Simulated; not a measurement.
**BSbH4O2: single points with varied inputs**

Aim: run BSbH4O2 under a spread of inputs, and see what each costs and gives.

Method: the settings change from run to run; program: unnamed code, Gaussian basis.

**1. The molecule**

An earlier PBE0-D4/def2-TZVP relaxation fixed the geometry. Sb takes a core potential in def2 sets; no spin-orbit term is included.

SMILES `O[B](O)[SbH2]`, 8 atoms, charge 0, spin multiplicity 1.

Atoms are counted from 1 here; the program's logs count them from 0.

Bond lengths: O1–B2 1.360 Å, O1–H5 0.963 Å, B2–O3 1.360 Å, B2–Sb4 2.260 Å, O3–H6 0.963 Å, Sb4–H7 1.705 Å, Sb4–H8 1.705 Å. Angles: B2–O1–H5 115.8°, O1–B2–O3 125.0°, O1–B2–Sb4 117.5°, O3–B2–Sb4 117.5°, B2–O3–H6 115.8°, B2–Sb4–H7 92.9°, B2–Sb4–H8 92.9°, H7–Sb4–H8 92.3°.

**2. r2SCANh/def2-TZVPP**

This run has D4 dispersion, high accuracy.

in.yaml reads:

```yaml
crystal:
  periodic: [false, false, false]
  atoms:
    - {symbol: O, position_ang: [-0.013021, 1.362709, -0.753353]}
    - {symbol: B, position_ang: [-0.018515, 0.362035, 0.167531]}
    - {symbol: O, position_ang: [0.611130, 0.408186, 1.372055]}
    - {symbol: Sb, position_ang: [-1.278854, -1.459976, -0.280691]}
    - {symbol: H, position_ang: [0.488476, 2.149752, -0.514862]}
    - {symbol: H, position_ang: [1.098459, 1.217430, 1.560279]}
    - {symbol: H, position_ang: [-0.716163, -1.562468, -1.887332]}
    - {symbol: H, position_ang: [-0.079510, -2.534668, 0.280575]}
basis:
  gaussian: {orbitals: def2-TZVPP}
hamiltonian: {xc: {name: r2SCANh}, dispersion: d4}
accuracy: high
output: {forces: true}
```

On the command line:

```bash
$ dft run in.yaml --threads 2 --pin off --events-out ev --progress --plain --max-ram 4352MiB
```

The log of the run, shortened:

```text
Functional definition: r2SCANh
  name "r2SCANh"
  cite "Bursch, Neugebauer, Ehlert & Grimme, J. Chem. Phys. 156, 134105 (2022) doi:10.1063/5.0086040"
  cite "Furness, Kaplan, Ning, Perdew & Sun, J. Phys. Chem. Lett. 11, 8208 (2020) doi:10.1021/acs.jpclett.0c02405"
  cite "Furness, Kaplan, Ning, Perdew & Sun, J. Phys. Chem. Lett. 11, 9248 (2020) doi:10.1021/acs.jpclett.0c03077"
  parent r2scan
[...]
3635 factors; integrals over basis functions are off by at most 1.3e-8 eV
[...]
mean field -11377.19357371 eV, -418.1041520951 hartree, gradient 9.9e-8 eV, S^2 0.000000; 0 other end points of the search recorded, 0 dependent functions left out
[...]
reference -11377.19357460 eV, -418.1041521279 hartree; 24, 24 occupied and 175, 175 virtual orbitals, 3635 factors
Total energy: -11377.23293792 eV, -418.1055987032 hartree
Atom 0 at    -0.013021     1.362709    -0.753353 Å, force     0.056251     0.121109     0.000252 eV/Å
Atom 1 at    -0.018515     0.362035     0.167531 Å, force    -0.005433    -0.037711    -0.015649 eV/Å
Atom 2 at     0.611130     0.408186     1.372055 Å, force     0.072797     0.093368     0.057856 eV/Å
Atom 3 at    -1.278854    -1.459976    -0.280691 Å, force     0.029864    -0.025655    -0.018985 eV/Å
Atom 4 at     0.488476     2.149752    -0.514862 Å, force    -0.058671    -0.100391    -0.017797 eV/Å
Atom 5 at     1.098459     1.217430     1.560279 Å, force    -0.063785    -0.092756    -0.033672 eV/Å
Atom 6 at    -0.716163    -1.562468    -1.887332 Å, force    -0.005324     0.006670     0.047567 eV/Å
Atom 7 at    -0.079510    -2.534668     0.280575 Å, force    -0.025699     0.035366    -0.019573 eV/Å
Dipole moment:     0.346220     0.614768     0.174372 e Å
```

Wall time 32 s (2 threads of Arm Neoverse V1, shared host); peak memory 1.2 GiB.

Largest force 0.134 eV/Å, dipole 3.49 D.

**3. wB97/def2-SVPD**

Options: relativity set to scalar.

Changes to in.yaml since step 2:

```diff
@@ -12,5 +12,3 @@
 basis:
-  gaussian: {orbitals: def2-TZVPP}
-hamiltonian: {xc: {name: r2SCANh}, dispersion: d4}
-accuracy: high
-output: {forces: true}
+  gaussian: {orbitals: def2-SVPD}
+hamiltonian: {xc: {name: wB97}, pseudopotentials: {relativity: scalar}}
```

Launched as before.

The log of the run, shortened:

```text
Functional definition: wB97
  name "wB97"
  cite "Chai & Head-Gordon, J. Chem. Phys. 128, 084106 (2008) doi:10.1063/1.2834918"
  cite "Becke, J. Chem. Phys. 107, 8554 (1997) doi:10.1063/1.475007"
[...]
  # The coefficients of nought are those of the uniform gas.
[...]
      + integral(e_c_pw_opposite_spin*poly(b97_u_opposite, 1, cos1, cos2, cos3, cos4))
1149 factors; their error is unknown
559 factors; integrals over basis functions are off by at most 1.8e-5 eV
[...]
mean field -11375.05729546 eV, -418.0256453174 hartree, gradient 1.8e-5 eV, S^2 0.000000; 0 other end points of the search recorded, 0 dependent functions left out
reference -11375.05728253 eV, -418.0256448422 hartree; 24, 24 occupied and 106, 106 virtual orbitals, 1149 factors
Total energy: -11375.05728253 eV, -418.0256448422 hartree
Relativity: scalar
```

Wall time 6 s (2 threads of Arm Neoverse V1, shared host); peak memory 0.38 GiB.

**4. MP2/def2-TZVPP**

Options: atoms shaken by 0.08 Å.

in.yaml reads:

```yaml
crystal:
  periodic: [false, false, false]
  atoms:
    - {symbol: O, position_ang: [0.005793, 1.292989, -0.903196]}
    - {symbol: B, position_ang: [-0.017161, 0.375426, 0.150636]}
    - {symbol: O, position_ang: [0.571070, 0.447546, 1.256434]}
    - {symbol: Sb, position_ang: [-1.402611, -1.481572, -0.269585]}
    - {symbol: H, position_ang: [0.466999, 2.179926, -0.532527]}
    - {symbol: H, position_ang: [1.057358, 1.153024, 1.460306]}
    - {symbol: H, position_ang: [-0.847888, -1.549070, -1.894600]}
    - {symbol: H, position_ang: [0.012492, -2.671949, 0.383600]}
basis:
  gaussian: {orbitals: def2-TZVPP}
hamiltonian: {xc: {name: HF}}
correlation: {method: mp2}
output: {forces: true}
```

Same command.

The log of the run, shortened:

```text
Functional definition: HF
  name "HF"
  cite "Fock, Z. Phys. 61, 126 (1930) doi:10.1007/BF01340294"
  parent pbe
[...]
1369 factors; integrals over basis functions are off by at most 8.6e-4 eV
[...]
mean field -11323.32514619 eV, -416.1245238969 hartree, gradient 1.7e-6 eV, S^2 0.000000; 0 other end points of the search recorded, 0 dependent functions left out
7 core orbitals not correlated: weight in the atoms' cores, before any rotation towards them, 1.000 or more for the frozen orbitals, at most 0.000 for the correlated occupied ones
reference -11323.32514619 eV, -416.1245238969 hartree; 17, 17 occupied and 175, 175 virtual orbitals, 1369 factors
second order -25.36590041 eV of doubles, -0.00000000 eV of singles
[...]
Total energy: -11348.69104660 eV, -417.0567035434 hartree
Atom 0 at     0.005793     1.292989    -0.903196 Å, force     1.553083     2.730016     2.170172 eV/Å
Atom 1 at    -0.017161     0.375426     0.150636 Å, force    -3.370874    -1.137411    -5.872634 eV/Å
Atom 2 at     0.571070     0.447546     1.256434 Å, force    -0.471879    -3.903625     3.761130 eV/Å
Atom 3 at    -1.402611    -1.481572    -0.269585 Å, force     2.448837    -0.721085     0.528265 eV/Å
Atom 4 at     0.466999     2.179926    -0.532527 Å, force    -1.455084    -2.829777    -1.522966 eV/Å
Atom 5 at     1.057358     1.153024     1.460306 Å, force     3.174870     4.461210     1.336363 eV/Å
Atom 6 at    -0.847888    -1.549070    -1.894600 Å, force    -0.114735    -0.061675     0.498442 eV/Å
Atom 7 at     0.012492    -2.671949     0.383600 Å, force    -1.764217     1.462347    -0.898773 eV/Å
Dipole moment:     0.320595     0.705784     0.307861 e Å
```

Run time: 11 s. Hardware: 2 threads of Arm Neoverse V1, shared host; peak memory 0.58 GiB.

Largest force 6.866 eV/Å, dipole 4.01 D.

**5. B2PLYP/def2-TZVPD**

This run has high accuracy, the search for lower states set to light.

in.yaml reads:

```yaml
crystal:
  periodic: [false, false, false]
  atoms:
    - {symbol: O, position_ang: [-0.013021, 1.362709, -0.753353]}
    - {symbol: B, position_ang: [-0.018515, 0.362035, 0.167531]}
    - {symbol: O, position_ang: [0.611130, 0.408186, 1.372055]}
    - {symbol: Sb, position_ang: [-1.278854, -1.459976, -0.280691]}
    - {symbol: H, position_ang: [0.488476, 2.149752, -0.514862]}
    - {symbol: H, position_ang: [1.098459, 1.217430, 1.560279]}
    - {symbol: H, position_ang: [-0.716163, -1.562468, -1.887332]}
    - {symbol: H, position_ang: [-0.079510, -2.534668, 0.280575]}
basis:
  gaussian: {orbitals: def2-TZVPD}
hamiltonian: {xc: {name: B2PLYP}}
accuracy: high
scf: {lower_state_search: light}
output: {forces: true}
```

The command is unchanged.

The log of the run, shortened:

```text
Functional definition: B2PLYP
  name "B2PLYP"
  cite "Grimme, J. Chem. Phys. 124, 034108 (2006) doi:10.1063/1.2148954"
  cite "Becke, Phys. Rev. A 38, 3098 (1988) doi:10.1103/PhysRevA.38.3098"
  cite "Lee, Yang & Parr, Phys. Rev. B 37, 785 (1988) doi:10.1103/PhysRevB.37.785"
[...]
3646 factors; integrals over basis functions are off by at most 3.6e-9 eV
[...]
mean field -11360.44463767 eV, -417.4886400485 hartree, gradient 9.4e-8 eV, S^2 0.000000; 0 other end points of the search recorded, 0 dependent functions left out
7 core orbitals not correlated: weight in the atoms' cores, before any rotation towards them, 1.000 or more for the frozen orbitals, at most 0.000 for the correlated occupied ones
reference -11360.44466519 eV, -417.4886410598 hartree; 17, 17 occupied and 185, 185 virtual orbitals, 3646 factors
second order -30.22416921 eV of doubles, -0.00000000 eV of singles
[...]
Total energy: -11368.60519088 eV, -417.7885348473 hartree
Atom 0 at    -0.013021     1.362709    -0.753353 Å, force    -0.059958     0.074813    -0.181314 eV/Å
Atom 1 at    -0.018515     0.362035     0.167531 Å, force    -0.118375    -0.195983    -0.053562 eV/Å
Atom 2 at     0.611130     0.408186     1.372055 Å, force     0.045328    -0.088768     0.178969 eV/Å
Atom 3 at    -1.278854    -1.459976    -0.280691 Å, force     0.039384    -0.072455    -0.042806 eV/Å
Atom 4 at     0.488476     2.149752    -0.514862 Å, force     0.072504     0.135243     0.013266 eV/Å
Atom 5 at     1.098459     1.217430     1.560279 Å, force     0.084082     0.117524     0.053636 eV/Å
Atom 6 at    -0.716163    -1.562468    -1.887332 Å, force    -0.020807    -0.000270     0.051138 eV/Å
Atom 7 at    -0.079510    -2.534668     0.280575 Å, force    -0.042159     0.029896    -0.019329 eV/Å
Dipole moment:     0.313443     0.587807     0.171885 e Å
```

It took 74 s on 2 threads of Arm Neoverse V1, shared host; peak memory 1.3 GiB.

Largest force 0.235 eV/Å, dipole 3.30 D.

**6. SPW92/def2-SVP**

Options: the search for lower states set to off.

Changes to in.yaml since step 5:

```diff
@@ -12,6 +12,5 @@
 basis:
-  gaussian: {orbitals: def2-TZVPD}
-hamiltonian: {xc: {name: B2PLYP}}
-accuracy: high
-scf: {lower_state_search: light}
+  gaussian: {orbitals: def2-SVP}
+hamiltonian: {xc: {name: SPW92}}
+scf: {lower_state_search: off}
 output: {forces: true}
```

The command is unchanged.

The log of the run, shortened:

```text
Functional definition: SPW92
  name "SPW92"
  cite "Dirac, Proc. Camb. Phil. Soc. 26, 376 (1930) doi:10.1017/S0305004100016108"
  cite "Slater, Phys. Rev. 81, 385 (1951) doi:10.1103/PhysRev.81.385"
  cite "Perdew & Wang, Phys. Rev. B 45, 13244 (1992) doi:10.1103/PhysRevB.45.13244"
[...]
988 factors; their error is unknown
[...]
mean field -11324.25404946 eV, -416.1586604627 hartree, gradient 7.1e-6 eV, S^2 0.000000; 0 other end points of the search recorded, 0 dependent functions left out
[...]
reference -11324.25408166 eV, -416.1586616458 hartree; 24, 24 occupied and 64, 64 virtual orbitals, 988 factors
Total energy: -11324.25408166 eV, -416.1586616458 hartree
Atom 0 at    -0.013021     1.362709    -0.753353 Å, force    -0.438372    -0.865220    -0.031303 eV/Å
Atom 1 at    -0.018515     0.362035     0.167531 Å, force     0.147493     0.139876     0.019231 eV/Å
Atom 2 at     0.611130     0.408186     1.372055 Å, force    -0.543668    -0.706960    -0.386935 eV/Å
Atom 3 at    -1.278854    -1.459976    -0.280691 Å, force    -0.269787     0.282478     0.207172 eV/Å
Atom 4 at     0.488476     2.149752    -0.514862 Å, force     0.403444     0.624004     0.214210 eV/Å
Atom 5 at     1.098459     1.217430     1.560279 Å, force     0.379571     0.660868     0.132499 eV/Å
Atom 6 at    -0.716163    -1.562468    -1.887332 Å, force     0.119801    -0.004022    -0.217642 eV/Å
Atom 7 at    -0.079510    -2.534668     0.280575 Å, force     0.201517    -0.131024     0.062768 eV/Å
Dipole moment:     0.429441     0.676653     0.177756 e Å
Checks for a lower state left out: stability, starts, cluster_reference, orbital_swaps, neighbouring_geometries, increment
```

Run time: 0.7 s. Hardware: 2 threads of Arm Neoverse V1, shared host; peak memory 0.38 GiB.

Largest force 0.972 eV/Å, dipole 3.94 D.

**7. HF/def2-TZVPD**

Options: a grid of angular degree 11, a point charge of -1.00 e beside it.

Changes to in.yaml since step 6:

```diff
@@ -12,5 +12,3 @@
 basis:
-  gaussian: {orbitals: def2-SVP}
-hamiltonian: {xc: {name: SPW92}}
-scf: {lower_state_search: off}
-output: {forces: true}
+  gaussian: {orbitals: def2-TZVPD, final_grid: {core_spheres: 5, valence_spheres: 4, degree: 11}, point_charges: [{charge: -1.00, position_ang: [5.987, -0.195, -0.574]}]}
+hamiltonian: {xc: {name: HF}}
```

Same command.

The log of the run:

```text
Functional definition: HF
  name "HF"
  cite "Fock, Z. Phys. 61, 126 (1930) doi:10.1007/BF01340294"
  parent pbe
  exchange = exact_x
  correlation = 0
1414 factors; their error is unknown
mean field evaluation 1: about -11319.8171 eV, gradient 4.5e1 eV
mean field evaluation 2: about -11322.6479 eV, gradient 2.8e1 eV
mean field evaluation 4: about -11323.8602 eV, gradient 5.8e-1 eV
mean field evaluation 8: about -11324.5701 eV, gradient 1.7e0 eV
mean field evaluation 16: about -11320.5457 eV, gradient 4.5e1 eV
mean field -11324.57251123 eV, -416.1703637168 hartree, gradient 1.8e-5 eV, S^2 0.000000; 0 other end points of the search recorded, 0 dependent functions left out
reference -11324.57251123 eV, -416.1703637168 hartree; 24, 24 occupied and 185, 185 virtual orbitals, 1414 factors
Total energy: -11324.57251123 eV, -416.1703637168 hartree
```

It took 2.8 s on 2 threads of Arm Neoverse V1, shared host; peak memory 0.53 GiB.

**8. wB97X-V/def2-TZVPD**

Set apart from the defaults: the search for lower states set to off.

Changes to in.yaml since step 7:

```diff
@@ -12,3 +12,4 @@
 basis:
-  gaussian: {orbitals: def2-TZVPD, final_grid: {core_spheres: 5, valence_spheres: 4, degree: 11}, point_charges: [{charge: -1.00, position_ang: [5.987, -0.195, -0.574]}]}
-hamiltonian: {xc: {name: HF}}
+  gaussian: {orbitals: def2-TZVPD}
+hamiltonian: {xc: {name: wB97X-V}}
+scf: {lower_state_search: off}
```

Launched as before.

The log of the run, shortened:

```text
Functional definition: wB97X-V
  name "wB97X-V"
  cite "Mardirossian & Head-Gordon, Phys. Chem. Chem. Phys. 16, 9904 (2014) doi:10.1039/C3CP54374A"
  cite "Becke, J. Chem. Phys. 107, 8554 (1997) doi:10.1063/1.475007"
  cite "Vydrov & Van Voorhis, J. Chem. Phys. 133, 244103 (2010) doi:10.1063/1.3521275"
[...]
      + integral(e_c_pw_opposite_spin*poly(b97_u_opposite, cos0, cos1)) + vv10(b, c)
[...]
1207 factors; their error is unknown
415 factors; integrals over basis functions are off by at most 1.1e-5 eV
[...]
mean field -11375.56566720 eV, -418.0443276343 hartree, gradient 6.1e-6 eV, S^2 0.000000; 0 other end points of the search recorded, 0 dependent functions left out
reference -11375.56566444 eV, -418.0443275328 hartree; 24, 24 occupied and 185, 185 virtual orbitals, 1207 factors
Total energy: -11375.56566444 eV, -418.0443275328 hartree
Checks for a lower state left out: stability, starts, cluster_reference, orbital_swaps, neighbouring_geometries, increment
```

Wall time 6 s (2 threads of Arm Neoverse V1, shared host); peak memory 0.46 GiB.

**9. PBEsol/def2-mTZVP**

Set apart from the defaults: charge -1, multiplicity 2, D4 dispersion.

Changes to in.yaml since step 8:

```diff
@@ -12,4 +12,6 @@
 basis:
-  gaussian: {orbitals: def2-TZVPD}
-hamiltonian: {xc: {name: wB97X-V}}
-scf: {lower_state_search: off}
+  gaussian: {orbitals: def2-mTZVP}
+total_charge: -1
+magnetization: {spin_polarized: true, initial_magnetization: 1}
+hamiltonian: {xc: {name: PBEsol}, dispersion: d4}
+output: {forces: true}
```

The command is unchanged.

The log of the run, shortened:

```text
Functional definition: PBEsol
  name "PBEsol"
  cite "Perdew et al., Phys. Rev. Lett. 100, 136406 (2008) doi:10.1103/PhysRevLett.100.136406"
  cite "Perdew, Burke & Ernzerhof, Phys. Rev. Lett. 77, 3865 (1996) doi:10.1103/PhysRevLett.77.3865"
  parent pbesol
[...]
1026 factors; their error is unknown
[...]
mean field -11346.24727140 eV, -416.9668964613 hartree, gradient 1.2e-6 eV, S^2 0.751217; 8 other end points of the search recorded, 0 dependent functions left out
[...]
reference -11346.24731875 eV, -416.9668982013 hartree; 25, 24 occupied and 90, 91 virtual orbitals, 1026 factors
Total energy: -11346.30835377 eV, -416.9691411970 hartree
Atom 0 at    -0.013021     1.362709    -0.753353 Å, force    -1.435115    -1.820495    -1.011769 eV/Å
Atom 1 at    -0.018515     0.362035     0.167531 Å, force     0.891395     1.056975     0.213962 eV/Å
Atom 2 at     0.611130     0.408186     1.372055 Å, force    -1.157300    -2.251862    -0.057171 eV/Å
Atom 3 at    -1.278854    -1.459976    -0.280691 Å, force    -0.955316    -0.551033     0.034325 eV/Å
Atom 4 at     0.488476     2.149752    -0.514862 Å, force     1.278747     1.730108     0.938387 eV/Å
Atom 5 at     1.098459     1.217430     1.560279 Å, force     1.035533     2.106140     0.104837 eV/Å
Atom 6 at    -0.716163    -1.562468    -1.887332 Å, force     0.121783    -0.059329    -0.280279 eV/Å
Atom 7 at    -0.079510    -2.534668     0.280575 Å, force     0.220272    -0.210504     0.057708 eV/Å
Dipole moment:    -0.482706    -0.616711    -0.135913 e Å
```

Wall time 8.5 s (2 threads of Arm Neoverse V1, shared host); peak memory 0.38 GiB.

Largest force 2.532 eV/Å, ⟨S²⟩ 0.751.

**10. BLYP/def2-mTZVP**

Options: D3(BJ) with three-body dispersion, relativity set to scalar, the search for lower states set to off.

Changes to in.yaml since step 9:

```diff
@@ -13,5 +13,4 @@
   gaussian: {orbitals: def2-mTZVP}
-total_charge: -1
-magnetization: {spin_polarized: true, initial_magnetization: 1}
-hamiltonian: {xc: {name: PBEsol}, dispersion: d4}
+hamiltonian: {xc: {name: BLYP}, dispersion: d3bjatm, pseudopotentials: {relativity: scalar}}
+scf: {lower_state_search: off}
 output: {forces: true}
```

Launched as before.

The log of the run, shortened:

```text
Functional definition: BLYP
  name "BLYP"
  cite "Becke, Phys. Rev. A 38, 3098 (1988) doi:10.1103/PhysRevA.38.3098"
  cite "Lee, Yang & Parr, Phys. Rev. B 37, 785 (1988) doi:10.1103/PhysRevB.37.785"
[...]
1026 factors; their error is unknown
[...]
mean field -11377.59879711 eV, -418.1190437802 hartree, gradient 3.0e-6 eV, S^2 0.000000; 0 other end points of the search recorded, 0 dependent functions left out
[...]
reference -11377.59913701 eV, -418.1190562714 hartree; 24, 24 occupied and 91, 91 virtual orbitals, 1026 factors
Total energy: -11377.93097563 eV, -418.1312511158 hartree
Relativity: scalar
Atom 0 at    -0.013021     1.362709    -0.753353 Å, force    -0.458868    -0.191101    -0.701815 eV/Å
Atom 1 at    -0.018515     0.362035     0.167531 Å, force    -0.067176    -0.233267    -0.085293 eV/Å
Atom 2 at     0.611130     0.408186     1.372055 Å, force    -0.117639    -0.715812     0.463315 eV/Å
Atom 3 at    -1.278854    -1.459976    -0.280691 Å, force    -0.679984    -0.041474     0.182154 eV/Å
Atom 4 at     0.488476     2.149752    -0.514862 Å, force     0.436631     0.730765     0.180129 eV/Å
Atom 5 at     1.098459     1.217430     1.560279 Å, force     0.445727     0.717212     0.210545 eV/Å
Atom 6 at    -0.716163    -1.562468    -1.887332 Å, force     0.153226    -0.028970    -0.355307 eV/Å
Atom 7 at    -0.079510    -2.534668     0.280575 Å, force     0.288083    -0.237353     0.106270 eV/Å
Dipole moment:     0.293034     0.581196     0.174915 e Å
Checks for a lower state left out: stability, starts, cluster_reference, orbital_swaps, neighbouring_geometries, increment
```

Wall time 1.4 s (2 threads of Arm Neoverse V1, shared host); peak memory 0.38 GiB.

Largest force 0.870 eV/Å, dipole 3.24 D.

**11. All runs side by side**

| level | charge | multiplicity | geometry | functions | energy (eV) | time |
| --- | --- | --- | --- | --- | --- | --- |
| r2SCANh/def2-TZVPP | 0 | 1 | relaxed | 199 | -11377.233 | 32 s |
| wB97/def2-SVPD | 0 | 1 | relaxed | 130 | -11375.057 | 6 s |
| MP2/def2-TZVPP | 0 | 1 | shaken | 199 | -11348.691 | 11 s |
| B2PLYP/def2-TZVPD | 0 | 1 | relaxed | 209 | -11368.605 | 74 s |
| SPW92/def2-SVP | 0 | 1 | relaxed | 88 | -11324.254 | 0.7 s |
| HF/def2-TZVPD | 0 | 1 | relaxed, point charge | 209 | -11324.573 | 2.8 s |
| wB97X-V/def2-TZVPD | 0 | 1 | relaxed | 209 | -11375.566 | 6 s |
| PBEsol/def2-mTZVP | -1 | 2 | relaxed | 115 | -11346.308 | 8.5 s |
| BLYP/def2-mTZVP | 0 | 1 | relaxed | 115 | -11377.931 | 1.4 s |

**12. Results**

```
                                         quantity                    value
                                             runs                        9
                                         quickest    SPW92/def2-SVP, 0.7 s
                                          slowest  B2PLYP/def2-TZVPD, 74 s
spread of total energies, same state and geometry                  53.7 eV
                  dipole, same state and geometry           3.24 to 3.94 D
```

What this shows: Run time spans a factor of 106, from SPW92/def2-SVP to B2PLYP/def2-TZVPD. The totals spread over 54 eV; they can't be compared across methods or bases. Relativity, where set, shifts totals too. At the PBE0-D4/def2-TZVP geometry and in the same state, other levels leave forces up to 0.97 eV/Å (SPW92/def2-SVP), against 6.9 eV/Å where the atoms were moved. The dipole changes by 22 % between the lowest and highest value.
